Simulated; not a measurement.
**C₃H₈Te: single points with varied inputs**

How do the results and run time of C₃H₈Te respond when the settings are drawn wide?

Computed with an electronic-structure code, Gaussian basis. Level: the settings change from run to run.

### 1 The molecule

The geometry comes from an earlier relaxation with PBE0-D4 in a triple-zeta def2 set; it is a stationary point, not always the lowest conformer. Te takes a core potential in def2 sets; no spin-orbit term is included.

SMILES `CC[Te]C`, 12 atoms, charge 0, spin multiplicity 1.

Atoms are counted from 1 here; the program's logs count them from 0.

Bond lengths: C1–C2 1.515 Å, C1–H5 1.094 Å, C1–H6 1.093 Å, C1–H7 1.093 Å, C2–Te3 2.151 Å, C2–H8 1.091 Å, C2–H9 1.091 Å, Te3–C4 2.137 Å, C4–H10 1.088 Å, C4–H11 1.088 Å, C4–H12 1.089 Å. Angles: C2–C1–H5 110.5°, C2–C1–H6 111.5°, C2–C1–H7 111.5°, H5–C1–H6 107.6°, H5–C1–H7 107.6°, H6–C1–H7 107.9°, C1–C2–Te3 111.0°, C1–C2–H8 111.5°, C1–C2–H9 111.5°, Te3–C2–H8 107.0°, Te3–C2–H9 106.9°, H8–C2–H9 108.7°, C2–Te3–C4 94.6°, Te3–C4–H10 109.9°, Te3–C4–H11 109.9°, Te3–C4–H12 107.3°, H10–C4–H11 110.7°, H10–C4–H12 109.5° and more.

As a file:

```mol
C3H8Te
  3D, bonds by distance, orders not assigned

 12 11  0  0  0  0  0  0  0  0999 V2000
   -0.1992    2.1194    0.0646 C   0  0
   -0.3893    0.6327   -0.1540 C   0  0
    1.2720   -0.4808    0.6368 Te  0  0
    0.4883   -2.3846    0.0656 C   0  0
   -1.0479    2.6784   -0.3399 H   0  0
   -0.1202    2.3614    1.1271 H   0  0
    0.7037    2.4850   -0.4303 H   0  0
   -1.2855    0.2661    0.3477 H   0  0
   -0.4584    0.3902   -1.2150 H   0  0
    0.3745   -2.4283   -1.0159 H   0  0
   -0.4658   -2.5552    0.5607 H   0  0
    1.2047   -3.1396    0.3867 H   0  0
  1  2  8  0
  2  3  8  0
  3  4  8  0
  1  5  8  0
  1  6  8  0
  1  7  8  0
  2  8  8  0
  2  9  8  0
  4 10  8  0
  4 11  8  0
  4 12  8  0
M  END
```

### 2 LC-wPBE/def2-TZVPD

Set apart from the defaults: coordinates scaled by 1.25, a grid of angular degree 23.

in.yaml

```yaml
crystal:
  periodic: [false, false, false]
  atoms:
    - {symbol: C, position_ang: [-0.249029, 2.649281, 0.080760]}
    - {symbol: C, position_ang: [-0.486620, 0.790915, -0.192509]}
    - {symbol: Te, position_ang: [1.590010, -0.600967, 0.795988]}
    - {symbol: C, position_ang: [0.610325, -2.980711, 0.081954]}
    - {symbol: H, position_ang: [-1.309840, 3.348024, -0.424856]}
    - {symbol: H, position_ang: [-0.150200, 2.951760, 1.408912]}
    - {symbol: H, position_ang: [0.879567, 3.106202, -0.537879]}
    - {symbol: H, position_ang: [-1.606890, 0.332619, 0.434584]}
    - {symbol: H, position_ang: [-0.572941, 0.487778, -1.518765]}
    - {symbol: H, position_ang: [0.468127, -3.035368, -1.269855]}
    - {symbol: H, position_ang: [-0.582202, -3.194023, 0.700815]}
    - {symbol: H, position_ang: [1.505820, -3.924512, 0.483350]}
basis:
  gaussian: {orbitals: def2-TZVPD, final_grid: {core_spheres: 8, valence_spheres: 7, degree: 23}}
hamiltonian: {xc: {name: LC-wPBE}}
```

Started as:

```console
> dft run in.yaml --threads 4 --pin off --events-out ev --progress --plain --max-ram 10444MiB
```

Log:

```text
Functional definition: LC-wPBE
  name "LC-wPBE"
  cite "Vydrov & Scuseria, J. Chem. Phys. 125, 234109 (2006) doi:10.1063/1.2409292"
  cite "Heyd & Scuseria, J. Chem. Phys. 120, 7274 (2004) doi:10.1063/1.1668634"
  cite "Ernzerhof & Perdew, J. Chem. Phys. 109, 3313 (1998) doi:10.1063/1.476928"
  cite "Perdew, Burke & Ernzerhof, Phys. Rev. Lett. 77, 3865 (1996) doi:10.1103/PhysRevLett.77.3865"
  parent pbe
  parameter omega = 0.4/bohr
  exchange = pbe_x_sr(omega) + exact_x_lr(omega)
  correlation = pbe_c
1379 factors; their error is unknown
693 factors; integrals over basis functions are off by at most 4.0e-5 eV
mean field evaluation 1: about -10522.9329 eV, gradient 2.2e1 eV
mean field evaluation 2: about -10523.4674 eV, gradient 1.9e1 eV
mean field evaluation 4: about -10524.4502 eV, gradient 2.0e0 eV
mean field evaluation 8: about -10524.4653 eV, gradient 1.5e-1 eV
mean field evaluation 16: about -10524.4307 eV, gradient 6.3e-4 eV
mean field -10524.43067965 eV, -386.7656937619 hartree, gradient 4.1e-5 eV, S^2 0.000000; 0 other end points of the search recorded, 0 dependent functions left out
reference -10524.43067966 eV, -386.7656937621 hartree; 25, 25 occupied and 217, 217 virtual orbitals, 1379 factors
Total energy: -10524.43067966 eV, -386.7656937621 hartree
```

Run time: 1.9 s. Hardware: 4 threads of Arm Neoverse V2, shared host.

### 3 SVWN5/def2-TZVPD

in.yaml

```yaml
crystal:
  periodic: [false, false, false]
  atoms:
    - {symbol: C, position_ang: [-0.199224, 2.119424, 0.064608]}
    - {symbol: C, position_ang: [-0.389296, 0.632732, -0.154007]}
    - {symbol: Te, position_ang: [1.272008, -0.480773, 0.636790]}
    - {symbol: C, position_ang: [0.488260, -2.384569, 0.065563]}
    - {symbol: H, position_ang: [-1.047872, 2.678420, -0.339885]}
    - {symbol: H, position_ang: [-0.120160, 2.361408, 1.127130]}
    - {symbol: H, position_ang: [0.703654, 2.484962, -0.430303]}
    - {symbol: H, position_ang: [-1.285512, 0.266095, 0.347667]}
    - {symbol: H, position_ang: [-0.458353, 0.390223, -1.215012]}
    - {symbol: H, position_ang: [0.374502, -2.428294, -1.015884]}
    - {symbol: H, position_ang: [-0.465761, -2.555219, 0.560652]}
    - {symbol: H, position_ang: [1.204656, -3.139609, 0.386680]}
basis:
  gaussian: {orbitals: def2-TZVPD}
hamiltonian: {xc: {name: SVWN5}}
output: {forces: true}
```

The command is unchanged.

Log, shortened:

```text
Functional definition: SVWN5
  name "SVWN5"
  cite "Dirac, Proc. Camb. Phil. Soc. 26, 376 (1930) doi:10.1017/S0305004100016108"
  cite "Slater, Phys. Rev. 81, 385 (1951) doi:10.1103/PhysRev.81.385"
  cite "Vosko, Wilk & Nusair, Can. J. Phys. 58, 1200 (1980) doi:10.1139/p80-159"
[...]
1379 factors; their error is unknown
[...]
mean field -10494.61818104 eV, -385.6701046454 hartree, gradient 2.2e-5 eV, S^2 0.000000; 0 other end points of the search recorded, 0 dependent functions left out
[...]
reference -10494.61823644 eV, -385.6701066813 hartree; 25, 25 occupied and 217, 217 virtual orbitals, 1379 factors
Total energy: -10494.61823644 eV, -385.6701066813 hartree
Atom 0 at    -0.199224     2.119424     0.064608 Å, force    -0.037344    -0.614045    -0.068528 eV/Å
Atom 1 at    -0.389296     0.632732    -0.154007 Å, force     0.313209     0.397994     0.197381 eV/Å
Atom 2 at     1.272008    -0.480773     0.636790 Å, force    -0.132793    -0.010803    -0.071510 eV/Å
Atom 3 at     0.488260    -2.384569     0.065563 Å, force     0.104336     0.357854     0.084391 eV/Å
Atom 4 at    -1.047872     2.678420    -0.339885 Å, force    -0.228745     0.145643    -0.109396 eV/Å
Atom 5 at    -0.120160     2.361408     1.127130 Å, force     0.026552     0.061738     0.303028 eV/Å
Atom 6 at     0.703654     2.484962    -0.430303 Å, force     0.260278     0.097009    -0.138639 eV/Å
Atom 7 at    -1.285512     0.266095     0.347667 Å, force    -0.242118    -0.128619     0.165568 eV/Å
Atom 8 at    -0.458353     0.390223    -1.215012 Å, force     0.008222    -0.091357    -0.306983 eV/Å
Atom 9 at     0.374502    -2.428294    -1.015884 Å, force    -0.017051     0.008357    -0.310646 eV/Å
Atom 10 at    -0.465761    -2.555219     0.560652 Å, force    -0.266678    -0.029390     0.157966 eV/Å
Atom 11 at     1.204656    -3.139609     0.386680 Å, force     0.212133    -0.194382     0.097369 eV/Å
Dipole moment:    -0.261357    -0.036291    -0.141709 e Å
```

It took 1.6 s on 4 threads of Arm Neoverse V2, shared host.

Largest force 0.619 eV/Å, dipole 1.44 D.

### 4 r2SCAN0/ANO-RCC-VTZP

This run has D4 dispersion.

in.yaml: that of step 3 with these lines changed.

```diff
@@ -16,4 +16,4 @@
 basis:
-  gaussian: {orbitals: def2-TZVPD}
-hamiltonian: {xc: {name: SVWN5}}
+  gaussian: {orbitals: ANO-RCC-VTZP}
+hamiltonian: {xc: {name: r2SCAN0}, dispersion: d4}
 output: {forces: true}
```

The command is unchanged.

Log, shortened:

```text
Functional definition: r2SCAN0
  name "r2SCAN0"
  cite "Bursch, Neugebauer, Ehlert & Grimme, J. Chem. Phys. 156, 134105 (2022) doi:10.1063/5.0086040"
  cite "Furness, Kaplan, Ning, Perdew & Sun, J. Phys. Chem. Lett. 11, 8208 (2020) doi:10.1021/acs.jpclett.0c02405"
  cite "Furness, Kaplan, Ning, Perdew & Sun, J. Phys. Chem. Lett. 11, 9248 (2020) doi:10.1021/acs.jpclett.0c03077"
  parent r2scan
[...]
1920 factors; their error is unknown
[...]
mean field -188108.68227815 eV, -6912.8665690778 hartree, gradient 3.1e-5 eV, S^2 0.000000; 0 other end points of the search recorded, 0 dependent functions left out
[...]
reference -188108.68229779 eV, -6912.8665697995 hartree; 39, 39 occupied and 231, 231 virtual orbitals, 1920 factors
Total energy: -188108.75151860 eV, -6912.8691136174 hartree
Relativity: scalar
[...]
Atom 2 at     1.272008    -0.480773     0.636790 Å, force    -0.052059    -0.015896    -0.029030 eV/Å
Atom 3 at     0.488260    -2.384569     0.065563 Å, force    -0.046102    -0.134248    -0.035285 eV/Å
Atom 4 at    -1.047872     2.678420    -0.339885 Å, force     0.144048    -0.104645     0.067883 eV/Å
Atom 5 at    -0.120160     2.361408     1.127130 Å, force    -0.013224    -0.051818    -0.187327 eV/Å
Atom 6 at     0.703654     2.484962    -0.430303 Å, force    -0.158248    -0.073273     0.086847 eV/Å
Atom 7 at    -1.285512     0.266095     0.347667 Å, force     0.159480     0.063892    -0.085637 eV/Å
Atom 8 at    -0.458353     0.390223    -1.215012 Å, force     0.015593     0.042004     0.186556 eV/Å
Atom 9 at     0.374502    -2.428294    -1.015884 Å, force     0.022304     0.014936     0.195925 eV/Å
Atom 10 at    -0.465761    -2.555219     0.560652 Å, force     0.173272     0.037713    -0.087206 eV/Å
Atom 11 at     1.204656    -3.139609     0.386680 Å, force    -0.132882     0.138007    -0.059880 eV/Å
Dipole moment:    -0.276340    -0.038536    -0.149858 e Å
```

Wall time 15 s (4 threads of Arm Neoverse V2, shared host); peak memory 1.3 GiB.

Largest force 0.201 eV/Å, dipole 1.52 D.

### 5 B97M-V/ANO-RCC-VTZP

Options: charge +1, multiplicity 2, restricted open-shell orbitals.

in.yaml: that of step 4 with these lines changed.

```diff
@@ -17,3 +17,4 @@
   gaussian: {orbitals: ANO-RCC-VTZP}
-hamiltonian: {xc: {name: r2SCAN0}, dispersion: d4}
-output: {forces: true}
+total_charge: 1
+magnetization: {spin_polarized: false, initial_magnetization: 1}
+hamiltonian: {xc: {name: B97M-V}}
```

Same command.

Log, shortened:

```text
Functional definition: B97M-V
  name "B97M-V"
  cite "Mardirossian & Head-Gordon, J. Chem. Phys. 142, 074111 (2015) doi:10.1063/1.4907719"
  cite "Becke, J. Chem. Phys. 107, 8554 (1997) doi:10.1063/1.475007"
  cite "Vydrov & Van Voorhis, J. Chem. Phys. 133, 244103 (2010) doi:10.1063/1.3521275"
  # Of w^i u^j: cxij and so on, Table III.
[...]
  gx(w, u) = cx00 + cx01*u + cx02*u^2 + (cx10 + cx11*u)*w
  gss(w, u) = css00 + css02*u^2 + css10*w + (css32*w^3 + css42*w^4)*u^2
  gos(w, u) = cos00 + cos01*u + cos03*u^3 + cos10*w + cos32*w^3*u^2
[...]
      + integral(e_c_pw_mod_opposite_spin*gos(b97_w_opposite, b97_u_opposite)) + vv10(b, c)
1718 factors; their error is unknown
[...]
mean field -188070.32793779 eV, -6911.4570730668 hartree, gradient 2.6e-5 eV, S^2 0.750000; 0 other end points of the search recorded, 0 dependent functions left out
reference -188070.32801802 eV, -6911.4570760154 hartree; 39, 38 occupied and 231, 232 virtual orbitals, 1718 factors
Total energy: -188070.32801802 eV, -6911.4570760154 hartree
Relativity: scalar
```

It took 45 s on 4 threads of Arm Neoverse V2, shared host; peak memory 1.2 GiB.

### 6 PBE-QIDH/def2-SVPD

Options: atoms shaken by 0.15 Å.

in.yaml

```yaml
crystal:
  periodic: [false, false, false]
  atoms:
    - {symbol: C, position_ang: [-0.262113, 2.297223, -0.073575]}
    - {symbol: C, position_ang: [-0.358101, 0.556303, -0.154186]}
    - {symbol: Te, position_ang: [1.358130, -0.508271, 0.918115]}
    - {symbol: C, position_ang: [0.563476, -2.417818, -0.035554]}
    - {symbol: H, position_ang: [-1.220159, 2.735859, -0.097532]}
    - {symbol: H, position_ang: [0.053504, 2.542677, 0.950550]}
    - {symbol: H, position_ang: [0.510686, 2.649785, -0.495402]}
    - {symbol: H, position_ang: [-0.912978, 0.358370, 0.521136]}
    - {symbol: H, position_ang: [-0.457041, 0.281889, -1.249327]}
    - {symbol: H, position_ang: [0.349400, -2.336780, -1.321452]}
    - {symbol: H, position_ang: [-0.612414, -2.619000, 0.589154]}
    - {symbol: H, position_ang: [1.230126, -3.004617, 0.158434]}
basis:
  gaussian: {orbitals: def2-SVPD}
hamiltonian: {xc: {name: PBE-QIDH}}
output: {forces: true}
```

Launched as before.

Log, shortened:

```text
Functional definition: PBE-QIDH
  name "PBE-QIDH"
  cite "Brémond, Sancho-García, Pérez-Jiménez & Adamo, J. Chem. Phys. 141, 031101 (2014) doi:10.1063/1.4890314"
  cite "Perdew, Burke & Ernzerhof, Phys. Rev. Lett. 77, 3865 (1996) doi:10.1103/PhysRevLett.77.3865"
[...]
1685 factors; integrals over basis functions are off by at most 1.1e-3 eV
[...]
mean field -10508.32980723 eV, -386.1739976140 hartree, gradient 2.8e-6 eV, S^2 0.000000; 0 other end points of the search recorded, 0 dependent functions left out
7 core orbitals not correlated: weight in the atoms' cores, before any rotation towards them, 1.000 or more for the frozen orbitals, at most 0.000 for the correlated occupied ones
reference -10508.32982770 eV, -386.1739983661 hartree; 18, 18 occupied and 134, 134 virtual orbitals, 1685 factors
second order -18.66854270 eV of doubles, -0.00000000 eV of singles
[...]
Atom 2 at     1.358130    -0.508271     0.918115 Å, force    -1.224372    -0.305302    -2.040831 eV/Å
Atom 3 at     0.563476    -2.417818    -0.035554 Å, force   -12.008870     8.410457    -3.452041 eV/Å
Atom 4 at    -1.220159     2.735859    -0.097532 Å, force    -1.200807     0.633690    -1.112952 eV/Å
Atom 5 at     0.053504     2.542677     0.950550 Å, force    -0.284868    -0.488709     0.501979 eV/Å
Atom 6 at     0.510686     2.649785    -0.495402 Å, force     5.524987     2.973514    -4.914362 eV/Å
Atom 7 at    -0.912978     0.358370     0.521136 Å, force    -8.918365    -3.254885     8.193745 eV/Å
Atom 8 at    -0.457041     0.281889    -1.249327 Å, force    -0.131918    -0.248167     1.747155 eV/Å
Atom 9 at     0.349400    -2.336780    -1.321452 Å, force     0.762863    -0.034591     4.302584 eV/Å
Atom 10 at    -0.612414    -2.619000     0.589154 Å, force     4.119473     0.337918    -2.262009 eV/Å
Atom 11 at     1.230126    -3.004617     0.158434 Å, force     7.793469    -7.911621     2.377783 eV/Å
Dipole moment:    -0.214877     0.007700    -0.114181 e Å
```

Run time: 7.5 s. Hardware: 4 threads of Arm Neoverse V2, shared host.

Largest force 15.062 eV/Å, dipole 1.17 D.

### 7 r2SCAN/def2-TZVPD

Set apart from the defaults: atoms shaken by 0.03 Å, density fitting with def2-universal-jkfit, finite nuclei, rVV10 dispersion, the search for lower states set to full.

in.yaml

```yaml
crystal:
  periodic: [false, false, false]
  atoms:
    - {symbol: C, position_ang: [-0.160848, 2.104532, 0.075552]}
    - {symbol: C, position_ang: [-0.398879, 0.644364, -0.188926]}
    - {symbol: Te, position_ang: [1.256893, -0.422577, 0.622512]}
    - {symbol: C, position_ang: [0.456533, -2.350162, 0.079435]}
    - {symbol: H, position_ang: [-0.997587, 2.659308, -0.339783]}
    - {symbol: H, position_ang: [-0.141650, 2.360112, 1.099885]}
    - {symbol: H, position_ang: [0.654067, 2.466013, -0.410931]}
    - {symbol: H, position_ang: [-1.308409, 0.281735, 0.332443]}
    - {symbol: H, position_ang: [-0.529353, 0.372727, -1.216266]}
    - {symbol: H, position_ang: [0.399843, -2.430763, -0.982679]}
    - {symbol: H, position_ang: [-0.465001, -2.612930, 0.549706]}
    - {symbol: H, position_ang: [1.214878, -3.154485, 0.447663]}
basis:
  gaussian: {orbitals: def2-TZVPD, fitting: {mean_field: def2-universal-jkfit}, nuclear_model: gaussian}
hamiltonian: {xc: {name: r2SCAN}, dispersion: rvv10}
scf: {lower_state_search: full}
output: {forces: true}
```

The command is unchanged.

Log, shortened:

```text
Functional definition: r2SCAN+rVV10
  name "r2SCAN+rVV10"
  cite "Furness, Kaplan, Ning, Perdew & Sun, J. Phys. Chem. Lett. 11, 8208 (2020) doi:10.1021/acs.jpclett.0c02405"
  cite "Furness, Kaplan, Ning, Perdew & Sun, J. Phys. Chem. Lett. 11, 9248 (2020) doi:10.1021/acs.jpclett.0c03077"
  cite "Vydrov & Van Voorhis, J. Chem. Phys. 133, 244103 (2010) doi:10.1063/1.3521275"
  cite "Sabatini, Gorni & de Gironcoli, Phys. Rev. B 87, 041108(R) (2013) doi:10.1103/PhysRevB.87.041108"
  cite "Ning et al., Phys. Rev. B 106, 075422 (2022) doi:10.1103/PhysRevB.106.075422"
  parent "r2scan"
[...]
587 factors; integrals over basis functions are off by at most 5.0e-1 eV
[...]
mean field -10534.49847874 eV, -387.1356785540 hartree, gradient 6.1e-5 eV, S^2 0.000000; 0 other end points of the search recorded, 0 dependent functions left out
[...]
Atom 2 at     1.256893    -0.422577     0.622512 Å, force     0.038466    -0.701627     0.057638 eV/Å
Atom 3 at     0.456533    -2.350162     0.079435 Å, force     2.281738    -1.503116     1.098757 eV/Å
Atom 4 at    -0.997587     2.659308    -0.339783 Å, force    -0.344222     0.265504    -0.109120 eV/Å
Atom 5 at    -0.141650     2.360112     1.099885 Å, force     0.255149     0.069700     1.298117 eV/Å
Atom 6 at     0.654067     2.466013    -0.410931 Å, force     2.731841     0.988143    -1.291445 eV/Å
Atom 7 at    -1.308409     0.281735     0.332443 Å, force     0.466535     0.210147    -0.107386 eV/Å
Atom 8 at    -0.529353     0.372727    -1.216266 Å, force     0.196031     0.087768    -0.778809 eV/Å
Atom 9 at     0.399843    -2.430763    -0.982679 Å, force    -0.110094     0.006439    -0.769078 eV/Å
Atom 10 at    -0.465001    -2.612930     0.549706 Å, force    -0.776733     0.232053     0.360553 eV/Å
Atom 11 at     1.214878    -3.154485     0.447663 Å, force    -1.110023     1.434077    -0.663976 eV/Å
Dipole moment:    -0.269879    -0.002393    -0.144342 e Å
```

It took 6 s on 4 threads of Arm Neoverse V2, shared host.

Largest force 3.179 eV/Å, dipole 1.47 D.

### 8 wB97M-V/x2c-TZVPPall

This run has a point charge of 1.00 e beside it.

in.yaml

```yaml
crystal:
  periodic: [false, false, false]
  atoms:
    - {symbol: C, position_ang: [-0.199224, 2.119424, 0.064608]}
    - {symbol: C, position_ang: [-0.389296, 0.632732, -0.154007]}
    - {symbol: Te, position_ang: [1.272008, -0.480773, 0.636790]}
    - {symbol: C, position_ang: [0.488260, -2.384569, 0.065563]}
    - {symbol: H, position_ang: [-1.047872, 2.678420, -0.339885]}
    - {symbol: H, position_ang: [-0.120160, 2.361408, 1.127130]}
    - {symbol: H, position_ang: [0.703654, 2.484962, -0.430303]}
    - {symbol: H, position_ang: [-1.285512, 0.266095, 0.347667]}
    - {symbol: H, position_ang: [-0.458353, 0.390223, -1.215012]}
    - {symbol: H, position_ang: [0.374502, -2.428294, -1.015884]}
    - {symbol: H, position_ang: [-0.465761, -2.555219, 0.560652]}
    - {symbol: H, position_ang: [1.204656, -3.139609, 0.386680]}
basis:
  gaussian: {orbitals: x2c-TZVPPall, point_charges: [{charge: 1.00, position_ang: [6.047, 0.814, -0.200]}]}
hamiltonian: {xc: {name: wB97M-V}}
output: {forces: true}
```

Launched as before.

Log, shortened:

```text
Functional definition: wB97M-V
  name "wB97M-V"
  cite "Mardirossian & Head-Gordon, J. Chem. Phys. 144, 214110 (2016) doi:10.1063/1.4952647"
  cite "Becke, J. Chem. Phys. 107, 8554 (1997) doi:10.1063/1.475007"
  cite "Vydrov & Van Voorhis, J. Chem. Phys. 133, 244103 (2010) doi:10.1063/1.3521275"
  # Of w^i u^j: cxij and so on, Table III.
[...]
  gx(w, u) = 1 - cx + cx01*u + cx10*w
  gss(w, u) = css00 + css04*u^4 + css10*w + css20*w^2 + css43*w^4*u^3
  gos(w, u) = cos00 + cos10*w + (cos20 + cos21*u)*w^2 + (cos60 + cos61*u)*w^6
[...]
      + integral(e_c_pw_mod_opposite_spin*gos(b97_w_opposite, b97_u_opposite)) + vv10(b, c)
1595 factors; their error is unknown
359 factors; integrals over basis functions are off by at most 8.5e-6 eV
[...]
Atom 2 at     1.272008    -0.480773     0.636790 Å, force    -0.081230     0.003399    -0.010715 eV/Å
Atom 3 at     0.488260    -2.384569     0.065563 Å, force     0.081869    -0.067346    -0.050940 eV/Å
Atom 4 at    -1.047872     2.678420    -0.339885 Å, force     0.103862    -0.063775     0.046248 eV/Å
Atom 5 at    -0.120160     2.361408     1.127130 Å, force    -0.021912    -0.020222    -0.083334 eV/Å
Atom 6 at     0.703654     2.484962    -0.430303 Å, force    -0.060724    -0.015532     0.006138 eV/Å
Atom 7 at    -1.285512     0.266095     0.347667 Å, force     0.125999     0.016644    -0.035713 eV/Å
Atom 8 at    -0.458353     0.390223    -1.215012 Å, force    -0.009760     0.015047     0.113361 eV/Å
Atom 9 at     0.374502    -2.428294    -1.015884 Å, force    -0.001911     0.005689     0.113613 eV/Å
Atom 10 at    -0.465761    -2.555219     0.560652 Å, force     0.116692     0.056877    -0.033150 eV/Å
Atom 11 at     1.204656    -3.139609     0.386680 Å, force    -0.099341     0.037066    -0.029645 eV/Å
Dipole moment:    -0.539959    -0.093646    -0.130432 e Å
```

It took 12 s on 4 threads of Arm Neoverse V2, shared host; peak memory 1.1 GiB.

Largest force 0.242 eV/Å, dipole 2.71 D.

### 9 All runs side by side

| level | charge | multiplicity | geometry | functions | energy (eV) | time |
| --- | --- | --- | --- | --- | --- | --- |
| LC-wPBE/def2-TZVPD | 0 | 1 | scaled | 242 | -10524.431 | 1.9 s |
| SVWN5/def2-TZVPD | 0 | 1 | relaxed | 242 | -10494.618 | 1.6 s |
| r2SCAN0/ANO-RCC-VTZP | 0 | 1 | relaxed | 270 | -188108.752 | 15 s |
| B97M-V/ANO-RCC-VTZP | 1 | 2 | relaxed | 270 | -188070.328 | 45 s |
| PBE-QIDH/def2-SVPD | 0 | 1 | shaken | 159 | -10514.553 | 7.5 s |
| r2SCAN/def2-TZVPD | 0 | 1 | shaken | 242 | -10534.498 | 6 s |
| wB97M-V/x2c-TZVPPall | 0 | 1 | relaxed, point charge | 265 | -188101.451 | 12 s |

### 10 What came out

```
                                         quantity                      value
                                             runs                          7
                                         quickest    SVWN5/def2-TZVPD, 1.6 s
                                          slowest  B97M-V/ANO-RCC-VTZP, 45 s
spread of total energies, same state and geometry                177614.1 eV
                  dipole, same state and geometry             1.44 to 1.52 D
```

Run time spans a factor of 28, from SVWN5/def2-TZVPD to B97M-V/ANO-RCC-VTZP. The jobs differ in tasks and options as well as level. The totals spread over 177614 eV; they can't be compared across methods or bases. Some of these runs are scalar-relativistic and others not, which shifts the totals of all-electron atoms past neon by several eV an atom and more; core potentials, where a basis has them, take the core out of the total altogether. At the PBE0-D4/def2-TZVP geometry and in the same state, the sound runs without point charges leave forces up to 0.62 eV/Å (SVWN5/def2-TZVPD), against 15.1 eV/Å where the atoms were moved.
